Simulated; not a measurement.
# C (Diamond): a point defect seen from the nuclei (Ni on a C site), part 2 of 4

Wanted: the field gradients around Ni on a C site in C (Diamond), cell charge -2, before and after the neighbours move. The cell is a supercell built from a structure deposited in the COD. Planned: a single point, then a relaxation, then a check of total_charge with xc with accuracy, then r2SCAN.

DFT, PBE, plane-wave PAW, default files, scalar-relativistic, as far as a step names no other. The steps go on from the part before.

### 3 Ions relaxed

The input, input.yaml:

```yaml
crystal:
  lattice:
    - [0.0, 5.35011, 5.35011]
    - [5.35011, 0.0, 5.35011]
    - [5.35011, 5.35011, 0.0]
  atoms:
    - { symbol: Ni, position: [0.0, 0.0, 0.0], spin: 2.0 }
    - { symbol: C, position: [0.0, 0.0, 0.3333333333] }
    - { symbol: C, position: [0.0, 0.0, 0.6666666667] }
    - { symbol: C, position: [0.0, 0.3333333333, 0.0] }
    - { symbol: C, position: [0.0, 0.3333333333, 0.3333333333] }
    - { symbol: C, position: [0.0, 0.3333333333, 0.6666666667] }
    - { symbol: C, position: [0.0, 0.6666666667, 0.0] }
    - { symbol: C, position: [0.0, 0.6666666667, 0.3333333333] }
    - { symbol: C, position: [0.0, 0.6666666667, 0.6666666667] }
    - { symbol: C, position: [0.3333333333, 0.0, 0.0] }
    - { symbol: C, position: [0.3333333333, 0.0, 0.3333333333] }
    - { symbol: C, position: [0.3333333333, 0.0, 0.6666666667] }
    - { symbol: C, position: [0.3333333333, 0.3333333333, 0.0] }
    - { symbol: C, position: [0.3333333333, 0.3333333333, 0.3333333333] }
    - { symbol: C, position: [0.3333333333, 0.3333333333, 0.6666666667] }
    - { symbol: C, position: [0.3333333333, 0.6666666667, 0.0] }
    - { symbol: C, position: [0.3333333333, 0.6666666667, 0.3333333333] }
    - { symbol: C, position: [0.3333333333, 0.6666666667, 0.6666666667] }
    - { symbol: C, position: [0.6666666667, 0.0, 0.0] }
    - { symbol: C, position: [0.6666666667, 0.0, 0.3333333333] }
    - { symbol: C, position: [0.6666666667, 0.0, 0.6666666667] }
    - { symbol: C, position: [0.6666666667, 0.3333333333, 0.0] }
    - { symbol: C, position: [0.6666666667, 0.3333333333, 0.3333333333] }
    - { symbol: C, position: [0.6666666667, 0.3333333333, 0.6666666667] }
    - { symbol: C, position: [0.6666666667, 0.6666666667, 0.0] }
    - { symbol: C, position: [0.6666666667, 0.6666666667, 0.3333333333] }
    - { symbol: C, position: [0.6666666667, 0.6666666667, 0.6666666667] }
    - { symbol: C, position: [0.0833333333, 0.0833333333, 0.0833333333] }
    - { symbol: C, position: [0.0833333333, 0.0833333333, 0.4166666667] }
    - { symbol: C, position: [0.0833333333, 0.0833333333, 0.75] }
    - { symbol: C, position: [0.0833333333, 0.4166666667, 0.0833333333] }
    - { symbol: C, position: [0.0833333333, 0.4166666667, 0.4166666667] }
    - { symbol: C, position: [0.0833333333, 0.4166666667, 0.75] }
    - { symbol: C, position: [0.0833333333, 0.75, 0.0833333333] }
    - { symbol: C, position: [0.0833333333, 0.75, 0.4166666667] }
    - { symbol: C, position: [0.0833333333, 0.75, 0.75] }
    - { symbol: C, position: [0.4166666667, 0.0833333333, 0.0833333333] }
    - { symbol: C, position: [0.4166666667, 0.0833333333, 0.4166666667] }
    - { symbol: C, position: [0.4166666667, 0.0833333333, 0.75] }
    - { symbol: C, position: [0.4166666667, 0.4166666667, 0.0833333333] }
    - { symbol: C, position: [0.4166666667, 0.4166666667, 0.4166666667] }
    - { symbol: C, position: [0.4166666667, 0.4166666667, 0.75] }
    - { symbol: C, position: [0.4166666667, 0.75, 0.0833333333] }
    - { symbol: C, position: [0.4166666667, 0.75, 0.4166666667] }
    - { symbol: C, position: [0.4166666667, 0.75, 0.75] }
    - { symbol: C, position: [0.75, 0.0833333333, 0.0833333333] }
    - { symbol: C, position: [0.75, 0.0833333333, 0.4166666667] }
    - { symbol: C, position: [0.75, 0.0833333333, 0.75] }
    - { symbol: C, position: [0.75, 0.4166666667, 0.0833333333] }
    - { symbol: C, position: [0.75, 0.4166666667, 0.4166666667] }
    - { symbol: C, position: [0.75, 0.4166666667, 0.75] }
    - { symbol: C, position: [0.75, 0.75, 0.0833333333] }
    - { symbol: C, position: [0.75, 0.75, 0.4166666667] }
    - { symbol: C, position: [0.75, 0.75, 0.75] }
magnetization:
  spin_polarized: true
total_charge: -2
kpoints:
  mp_grid: { grid: [3, 3, 3] }
scf:
  occupations: { method: fermi_dirac, width: 0.01 }
hamiltonian:
  xc: pbe
  pseudopotentials: { kind: paw }
output:
  forces: true
  stress: true
  populations: true
  efg: { quadrupole_moments_barn: { Ni: 0.162 }, contact_densities: true }
relax:
  f_tol: 0.03
  max_steps: 40
```

On the command line:

```
> dft run input.yaml --threads 1 --pin off --max-ram 3072MiB --backend cpu --events-out ev --progress --plain --runs-dir out
```

The log of the run:

```text
[... 1 line left out ...]
Warning: RAYON_NUM_THREADS=1 ignored (pool sized by the plan → 1); use --threads N
Engine: dft, aarch64-unknown-linux-gnu
Pseudopotentials: kind: paw
Pseudopotential: Ni, paw, valence charge 18, recommended cutoff 420 eV (normal), Ni.paw
Pseudopotential: C, paw, valence charge 4, recommended cutoff 420 eV (normal), C.paw
Functional definition: PBE
  parameter kappa = 0.804
  parameter beta = 0.06672455060314922
  exchange = pbe_x(kappa = kappa, mu = beta*pi^2/3)
  correlation = pbe_c(beta = beta)
Crystal: 54 atoms, lattice volume = 306.280 Å³
Basis set: ecut = 420 eV, 5961 PW (Γ), exchange–correlation on 108×108×108 points (8 copies of the dense FFT grid, shifted against one another)
Bands: 171, of which v1, the nominal top of the filled ones, is band 116 counted from 1 (115 counted from 0)
Symmetry: 24 space group operations
Space group: F-43m (ITA 216), of the structure as read, at distance tolerance 6.7e-5 Å
Magnetic group: BNS 216.74 (UNI 1576), of the structure as read, at distance tolerance 6.7e-5 Å
k-points: 4 of 27 (time reversal used)
Non-local potential: Ni, projectors of the file, l = 0: 3, l = 1: 2, l = 2: 3, l = 3: 1
Non-local potential: C, projectors of the file, l = 0: 2, l = 1: 2, l = 2: 1
PAW form: soft (Blöchl's): semilocal exchange-correlation on the pseudo side does not see the compensation charge
PAW one-centre angular grid: Ni, 590 points (default); XC on 64 Gauss nodes
PAW one-centre angular grid: C, 110 points (default); XC on 64 Gauss nodes
Initial density: superposition of atomic densities (chi_scale 0.1, normalization cell, long waves kept (reshape's long-wave potential 0.24 eV rms))
Starting moments: Σ|m| = 2 μB on 1 of 54 sites
Initial wavefunctions: pseudopotential atomic-orbital guess
Functional: x = pbe(κ = 0.804, μ = 0.2195149727645171), c = pbe(β = 0.06672455060314922)
SCF iter   1: F=—  HF=-19094.933095 eV  |F-HF|=—  |Δ(HF+E_count)|=         —  Δρ=7.66e-2 (↑7.66e-2 ↓7.34e-2)  dr2=5.68e1  dr2_m=5.70e-1  M=2.000 μB ∫|m|=2.010 μB  β_m=0.30  ethr=3.10e-3  ⟨swp⟩=5.2  Hψ=5440  notcnv=0  defer=147
Mixer restart at iter 1: flushing history
preconditioner: auto → Resta (q_TF=auto, 2.605 Å⁻¹)  ε∞=4.5  [insulator: Δε(μ)=0.342 eV  Ē_g=16.871 eV  σ=0.010 eV  W_gap=0.92  n_scr=88 (ndim 8)  ℏωp=31.8 eV  f_vac=0.000  D(μ)=3.40/eV (n_scr^D=14)  ε∞_Penn≈4.5]
spin=Collinear: Resta preconditioning applied to the charge; magnetization (m = ρ↑ − ρ↓) channel mixes plain (no charge-response kernel on spin).
SCF iter   2: F=—  HF=-19088.417127 eV  |F-HF|=—  |Δ(HF+E_count)|=    6.52e0  Δρ=5.69e-2 (↑5.32e-2 ↓5.69e-2)  dr2=3.05e1  dr2_m=8.43e-1  M=2.000 μB ∫|m|=2.005 μB  β_m=0.65  ethr=3.10e-3  ⟨swp⟩=3.2  Hψ=2437  notcnv=0  defer=373
SCF iter   3: F=—  HF=-19094.205942 eV  |F-HF|=—  |Δ(HF+E_count)|=    5.79e0  Δρ=7.40e-2 (↑7.40e-2 ↓5.78e-2)  dr2=3.27e1  dr2_m=2.02e-1  M=1.896 μB ∫|m|=1.900 μB  β_m=0.49  ethr=3.10e-3  ⟨swp⟩=4.0  Hψ=2752  notcnv=0  defer=381
SCF iter   4: F=—  HF=-19087.053649 eV  |F-HF|=—  |Δ(HF+E_count)|=    7.15e0  Δρ=2.41e-2 (↑6.80e-3 ↓2.41e-2)  dr2=1.57e0  dr2_m=4.71e-1  M=1.185 μB ∫|m|=1.209 μB  β_m=0.61  ethr=3.10e-3  ⟨swp⟩=3.6  Hψ=2648  notcnv=0  defer=380
SCF iter   5: F=—  HF=-19087.058581 eV  |F-HF|=—  |Δ(HF+E_count)|=   4.93e-3  Δρ=5.59e-3 (↑1.71e-3 ↓5.59e-3)  dr2=8.48e-2  dr2_m=2.20e-2  M=1.178 μB ∫|m|=1.187 μB  β_m=0.67  ethr=6.75e-4  ⟨swp⟩=2.0  Hψ=1803  notcnv=0  defer=386
SCF iter   6: F=—  HF=-19087.061224 eV  |F-HF|=—  |Δ(HF+E_count)|=         —  Δρ=3.18e-3 (↑3.18e-3 ↓7.48e-4)  dr2=1.78e-2  dr2_m=8.42e-3  M=1.004 μB ∫|m|=1.016 μB  β_m=0.67  ethr=3.65e-5  ⟨swp⟩=2.5  Hψ=2202  notcnv=0  defer=375
Mixer restart at iter 6: flushing history
SCF iter   7: F=—  HF=-19087.076680 eV  |F-HF|=—  |Δ(HF+E_count)|=   1.55e-2  Δρ=5.70e-3 (↑2.13e-3 ↓5.70e-3)  dr2=3.56e-2  dr2_m=3.93e-2  M=0.658 μB ∫|m|=0.674 μB  β_m=0.67  ethr=7.66e-6  ⟨swp⟩=3.0  Hψ=2510  notcnv=0  defer=375
[... 113 lines left out ...]
  atom  35  C  V_zz =    +0.246260   η = 0.0457   by run symmetry: allowed
            electrostatic potential = -419.459892 V   contact ρ = 866.466111 e/Å³   contact ρ_s (e/Å³): all electrons +0.008581, valence +0.010489
  atom  36  C  V_zz =    +0.246260   η = 0.0457   by run symmetry: allowed
            electrostatic potential = -419.459892 V   contact ρ = 866.466111 e/Å³   contact ρ_s (e/Å³): all electrons +0.008581, valence +0.010489
  atom  37  C  V_zz =    +0.773486   η = 0.5923   by run symmetry: allowed
            electrostatic potential = -419.937465 V   contact ρ = 866.741270 e/Å³   contact ρ_s (e/Å³): all electrons +0.025240, valence +0.032992
  atom  38  C  V_zz =    +0.773486   η = 0.5923   by run symmetry: allowed
            electrostatic potential = -419.937465 V   contact ρ = 866.741270 e/Å³   contact ρ_s (e/Å³): all electrons +0.025240, valence +0.032992
  atom  39  C  V_zz =    +0.246260   η = 0.0457   by run symmetry: allowed
            electrostatic potential = -419.459892 V   contact ρ = 866.466111 e/Å³   contact ρ_s (e/Å³): all electrons +0.008581, valence +0.010489
  atom  40  C  V_zz =    +0.773486   η = 0.5923   by run symmetry: allowed
            electrostatic potential = -419.937465 V   contact ρ = 866.741270 e/Å³   contact ρ_s (e/Å³): all electrons +0.025240, valence +0.032992
  atom  41  C  V_zz =    -0.133723   η = 0.0000   by run symmetry: allowed
            electrostatic potential = -419.263464 V   contact ρ = 866.397016 e/Å³   contact ρ_s (e/Å³): all electrons -0.000465, valence +0.000241
  atom  42  C  V_zz =    -0.133723   η = 0.0000   by run symmetry: allowed
            electrostatic potential = -419.263464 V   contact ρ = 866.397016 e/Å³   contact ρ_s (e/Å³): all electrons -0.000465, valence +0.000241
  atom  43  C  V_zz =    +0.246260   η = 0.0457   by run symmetry: allowed
            electrostatic potential = -419.459892 V   contact ρ = 866.466111 e/Å³   contact ρ_s (e/Å³): all electrons +0.008581, valence +0.010489
  atom  44  C  V_zz =    -0.133723   η = 0.0000   by run symmetry: allowed
            electrostatic potential = -419.263464 V   contact ρ = 866.397016 e/Å³   contact ρ_s (e/Å³): all electrons -0.000465, valence +0.000241
  atom  45  C  V_zz =    +0.246260   η = 0.0457   by run symmetry: allowed
            electrostatic potential = -419.459892 V   contact ρ = 866.466111 e/Å³   contact ρ_s (e/Å³): all electrons +0.008581, valence +0.010489
  atom  46  C  V_zz =    -4.494117   η = 0.0000   by run symmetry: allowed
            electrostatic potential = -421.813042 V   contact ρ = 865.942204 e/Å³   contact ρ_s (e/Å³): all electrons +0.024119, valence +0.060690
  atom  47  C  V_zz =    +0.246260   η = 0.0457   by run symmetry: allowed
            electrostatic potential = -419.459892 V   contact ρ = 866.466111 e/Å³   contact ρ_s (e/Å³): all electrons +0.008581, valence +0.010489
  atom  48  C  V_zz =    +0.246260   η = 0.0457   by run symmetry: allowed
            electrostatic potential = -419.459892 V   contact ρ = 866.466111 e/Å³   contact ρ_s (e/Å³): all electrons +0.008581, valence +0.010489
  atom  49  C  V_zz =    +0.246260   η = 0.0457   by run symmetry: allowed
            electrostatic potential = -419.459892 V   contact ρ = 866.466111 e/Å³   contact ρ_s (e/Å³): all electrons +0.008581, valence +0.010489
  atom  50  C  V_zz =    -0.133723   η = 0.0000   by run symmetry: allowed
            electrostatic potential = -419.263464 V   contact ρ = 866.397016 e/Å³   contact ρ_s (e/Å³): all electrons -0.000465, valence +0.000241
  atom  51  C  V_zz =    +0.246260   η = 0.0457   by run symmetry: allowed
            electrostatic potential = -419.459892 V   contact ρ = 866.466111 e/Å³   contact ρ_s (e/Å³): all electrons +0.008581, valence +0.010489
  atom  52  C  V_zz =    +0.246260   η = 0.0457   by run symmetry: allowed
            electrostatic potential = -419.459892 V   contact ρ = 866.466111 e/Å³   contact ρ_s (e/Å³): all electrons +0.008581, valence +0.010489
  atom  53  C  V_zz =    +0.246260   η = 0.0457   by run symmetry: allowed
            electrostatic potential = -419.459892 V   contact ρ = 866.466111 e/Å³   contact ρ_s (e/Å³): all electrons +0.008581, valence +0.010489
  atom  54  C  V_zz =    -0.000000   η = 0.0000   by run symmetry: forbidden
            electrostatic potential = -419.284020 V   contact ρ = 866.529005 e/Å³   contact ρ_s (e/Å³): all electrons -0.011324, valence -0.010626
--- Band table (eV; the first three rows and the last of 8) ---
[... 4 lines left out ...]
--- Relaxed structure (5 steps of the walk, 5 accepted, 0 SCFs on fresh bases) ---
  F+E_penalty+E_count = -19091.95524018 eV   max|allowed force component| = 1.942e-3 eV/Å
  atoms:
[... 54 lines left out ...]
--- Löwdin populations: 54 sites ---
  site symbol       q [e]    m [muB]
[... 54 lines left out ...]
  spilling = 0.004619 (of n_electrons = 232.000000)
```

It took 6.4 min on 1 thread of Arm Neoverse V1, shared host; peak memory 1.1 GiB.

Step by step:

| step | energy change (eV) | largest force component (eV/Å) |
| --- | --- | --- |
| 1 | 0.0000 | 7.289 |
| 2 | -3.4354 | 3.562 |
| 3 | -4.8454 | 0.487 |
| 4 | -4.8775 | 0.082 |
| 5 | -4.8795 | 0.002 |

Atom 28 and its like (C) moved farthest, 0.208 Å; the mean move was 0.024 Å.

The run ends with no gap over 0.1 eV on the mesh, largest force 0.003 eV/Å, pressure 11.1 GPa, net moment 0.61 μB.

What changed since step 2 (V_zz in 10²¹ V/m²):

| site | atoms | V_zz, PBE | V_zz, PBE relaxed | η, PBE | η, PBE relaxed | m, PBE (μB) | m, PBE relaxed (μB) |
| --- | --- | --- | --- | --- | --- | --- | --- |
| Ni | 1 | 0.00 | 0.00 | – | – | 0.15 | 0.22 |
| C28 | 28, 30, 34, … | -4.12 | -4.49 | 0.00 | 0.00 | 0.02 | 0.02 |
| C2 | 2, 3, 4, … | -0.85 | -1.04 | 0.22 | 0.38 | 0.00 | 0.00 |
| C33 | 33, 35, 36, … | 0.34 | 0.25 | 0.43 | 0.05 | 0.00 | 0.00 |
| C15 | 15, 17, 18, … | -0.14 | -0.17 | 0.92 | 0.82 | 0.00 | 0.00 |
| C29 | 29, 31, 32, … | 0.46 | 0.77 | 0.11 | 0.59 | 0.01 | 0.01 |
| C5 | 5, 11, 13, … | 0.25 | 0.19 | 0.00 | 0.00 | 0.00 | 0.00 |
| C9 | 9, 21, 25, … | 0.20 | 0.13 | 0.00 | 0.00 | 0.00 | 0.00 |
| C41 | 41, 42, 44, … | -0.10 | -0.13 | 0.00 | 0.00 | 0.00 | 0.00 |
| C54 | 54 | 0.00 | 0.00 | – | – | 0.00 | 0.00 |

The printed gradients, by site:

| site | atoms | distance from the defect (Å) | V_zz (10²¹ V/m²) | η | C_Q (MHz) | m (μB) | B_c (T) |
| --- | --- | --- | --- | --- | --- | --- | --- |
| Ni | 1 | 0.00 | 0.00 | – | 0 (⁶¹Ni) | 0.22 | -1.9 |
| C28 | 28, 30, 34, 46 | 1.75 | -4.49 | 0.00 | – | 0.02 | 0.2 |
| C2 | 2, 3, 4, 6, … | 2.53 | -1.04 | 0.38 | – | 0.00 | 0.0 |
| C33 | 33, 35, 36, 39, … | 2.95 | 0.25 | 0.05 | – | 0.00 | 0.1 |
| C15 | 15, 17, 18, 23, … | 3.56 | -0.17 | 0.82 | – | 0.00 | 0.0 |
| C29 | 29, 31, 32, 37, … | 3.88 | 0.77 | 0.59 | – | 0.01 | 0.2 |
| C5 | 5, 11, 13, 14 | 4.37 | 0.19 | 0.00 | – | 0.00 | 0.0 |
| C9 | 9, 21, 25, 27 | 4.37 | 0.13 | 0.00 | – | 0.00 | 0.0 |
| C41 | 41, 42, 44, 50 | 4.63 | -0.13 | 0.00 | – | 0.00 | 0.0 |
| C54 | 54 | 4.63 | 0.00 | – | – | 0.00 | -0.1 |

Direction of the V_zz axis (Cartesian unit vector):

| site | atom | x | y | z |
| --- | --- | --- | --- | --- |
| C2 | 2 | 0.64 | 0.64 | -0.41 |
| C5 | 5 | -0.58 | 0.58 | 0.58 |
| C9 | 9 | -0.58 | 0.58 | 0.58 |
| C15 | 15 | 0.71 | -0.71 | 0.00 |
| C28 | 28 | 0.58 | 0.58 | 0.58 |
| C29 | 29 | -0.71 | 0.71 | 0.00 |
| C33 | 33 | -0.70 | 0.70 | -0.17 |
| C41 | 41 | 0.58 | 0.58 | 0.58 |

The sizes of the gradients above 0.15 moved by 23 % in the median, 66 % at the site that moves most (small gradients counted from 0.15; C29, 0.46 to 0.77).

[end of part 2 of 4]
